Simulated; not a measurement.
**Ionising scandium step by step, Sc⁵⁺ to Sc¹³⁺**

Wanted: the ionisation ladder of scandium and its errors against NIST. Each value is a difference of total energies (Δ-SCF).

The numbers are computed with a radial shooting solver on a logarithmic mesh, Libxc functionals (scalar-relativistic Kohn-Sham, LDA (Slater exchange, Perdew-Wang correlation), spin-unpolarised, spherical densities, finite nucleus), except any that are marked as measured or tabulated.

## (1) Starting point

```
element             : scandium (Z = 21)
charges             : 5 to 13
first configuration : [Ne] 3s2 3p4
last configuration  : [He] 2s2 2p4
```

The outer shells:

Sc⁵⁺
```
[Ne] core
3s [↑↓]
3p [↑↓][↑ ][↑ ]
```

Sc¹³⁺
```
[He] core
2s [↑↓]
2p [↑↓][↑ ][↑ ]
```

## (2) Sc⁵⁺, [Ne] 3s2 3p4

Input:

```text
Z 21
configuration [Ne] 3s2 3p4
relativity scalar-relativistic
functional lda,pw
spin unpolarised
nucleus finite rms 3.5459 fm
c 137.035999084
```

## (3) Sc⁶⁺, [Ne] 3s2 3p3

Changes since step 2:

```diff
@@ -1,3 +1,3 @@
 Z 21
-configuration [Ne] 3s2 3p4
+configuration [Ne] 3s2 3p3 4s0 3d0
 relativity scalar-relativistic
```

## (4) Sc⁷⁺, [Ne] 3s2 3p2

Input:

```text
Z 21
configuration [Ne] 3s2 3p2
relativity scalar-relativistic
functional lda,pw
spin unpolarised
nucleus finite rms 3.5459 fm
c 137.035999084
```

## (5) Sc⁸⁺, [Ne] 3s2 3p1

Changes since step 4:

```diff
@@ -1,3 +1,3 @@
 Z 21
-configuration [Ne] 3s2 3p2
+configuration [Ne] 3s2 3p1 4s0 3d0
 relativity scalar-relativistic
```

## (6) Sc⁹⁺, [Ne] 3s2

Input:

```text
Z 21
configuration [Ne] 3s2
relativity scalar-relativistic
functional lda,pw
spin unpolarised
nucleus finite rms 3.5459 fm
c 137.035999084
```

## (7) Sc¹⁰⁺, [Ne] 3s1

Changes since step 6:

```diff
@@ -1,3 +1,3 @@
 Z 21
-configuration [Ne] 3s2
+configuration [Ne] 3s1 3p0 4s0
 relativity scalar-relativistic
```

## (8) Sc¹¹⁺, [Ne]

Changes since step 7:

```diff
@@ -1,3 +1,3 @@
 Z 21
-configuration [Ne] 3s1 3p0 4s0
+configuration [Ne]
 relativity scalar-relativistic
```

## (9) Sc¹²⁺, [He] 2s2 2p5

Changes since step 8:

```diff
@@ -1,3 +1,3 @@
 Z 21
-configuration [Ne]
+configuration [He] 2s2 2p5
 relativity scalar-relativistic
```

## (10) Sc¹³⁺, [He] 2s2 2p4

Changes since step 9:

```diff
@@ -1,3 +1,3 @@
 Z 21
-configuration [He] 2s2 2p5
+configuration [He] 2s2 2p4 3s0 3p0
 relativity scalar-relativistic
```

Before running it: what results should come out? Wanted: for each run, species; configuration; Δ-SCF; −ε(HOMO); NIST; error.

As calculated:

| species | configuration | Δ-SCF (eV) | −ε(HOMO) (eV) | NIST (eV) | error (%) |
| --- | --- | --- | --- | --- | --- |
| Sc⁵⁺ | [Ne] 3s2 3p4 | 113.57 | 103.25 | 110.68 (semi-emp.) | +2.6 |
| Sc⁶⁺ | [Ne] 3s2 3p3 | 134.84 | 124.07 | 138.0 (semi-emp.) | -2.3 |
| Sc⁷⁺ | [Ne] 3s2 3p2 | 156.97 | 145.78 | 158.1 (semi-emp.) | -0.7 |
| Sc⁸⁺ | [Ne] 3s2 3p1 | 179.82 | 168.30 | 180.0 (exp.) | -0.1 |
| Sc⁹⁺ | [Ne] 3s2 | 226.59 | 214.80 | 225.18 (semi-emp.) | +0.6 |
| Sc¹⁰⁺ | [Ne] 3s1 | 249.55 | 238.35 | 249.80 (semi-emp.) | -0.1 |
| Sc¹¹⁺ | [Ne] | 688.83 | 652.36 | 687.4 (exp.) | +0.2 |
| Sc¹²⁺ | [He] 2s2 2p5 | 763.73 | 725.92 | 758 (semi-emp.) | +0.8 |

What this shows: Reference values: NIST Atomic Spectra Database (exp. measured, semi-emp. semi-empirical, theory a theoretical value adopted there). Per unit of the charge left behind, the cost jumps most at Sc¹¹⁺ ([Ne]): from 249.55 to 688.83 eV. There the highest level belongs to another shell. Against the measured or semi-empirical entries the Δ-SCF values err by +0.1 % on average (signed), at worst +2.6 % (Sc⁵⁺). Minus the highest eigenvalue gives 91 to 96 % of the Δ-SCF value along the ladder. Spin polarisation and multiplet splitting are left out, so open shells lie too high by an amount that depends on their filling.

**Sources of the measured values.**

From NIST Atomic Spectra Database: ionisation energy of Sc⁸⁺ 180.03 ± 0.12 eV; ionisation energy of Sc¹¹⁺ 687.36 ± 0.12 eV.

Time and hardware: 9 timed runs behind this needed 0.05 to 5.6 s of wall time each (median 0.07 s), on one thread (processor not recorded).
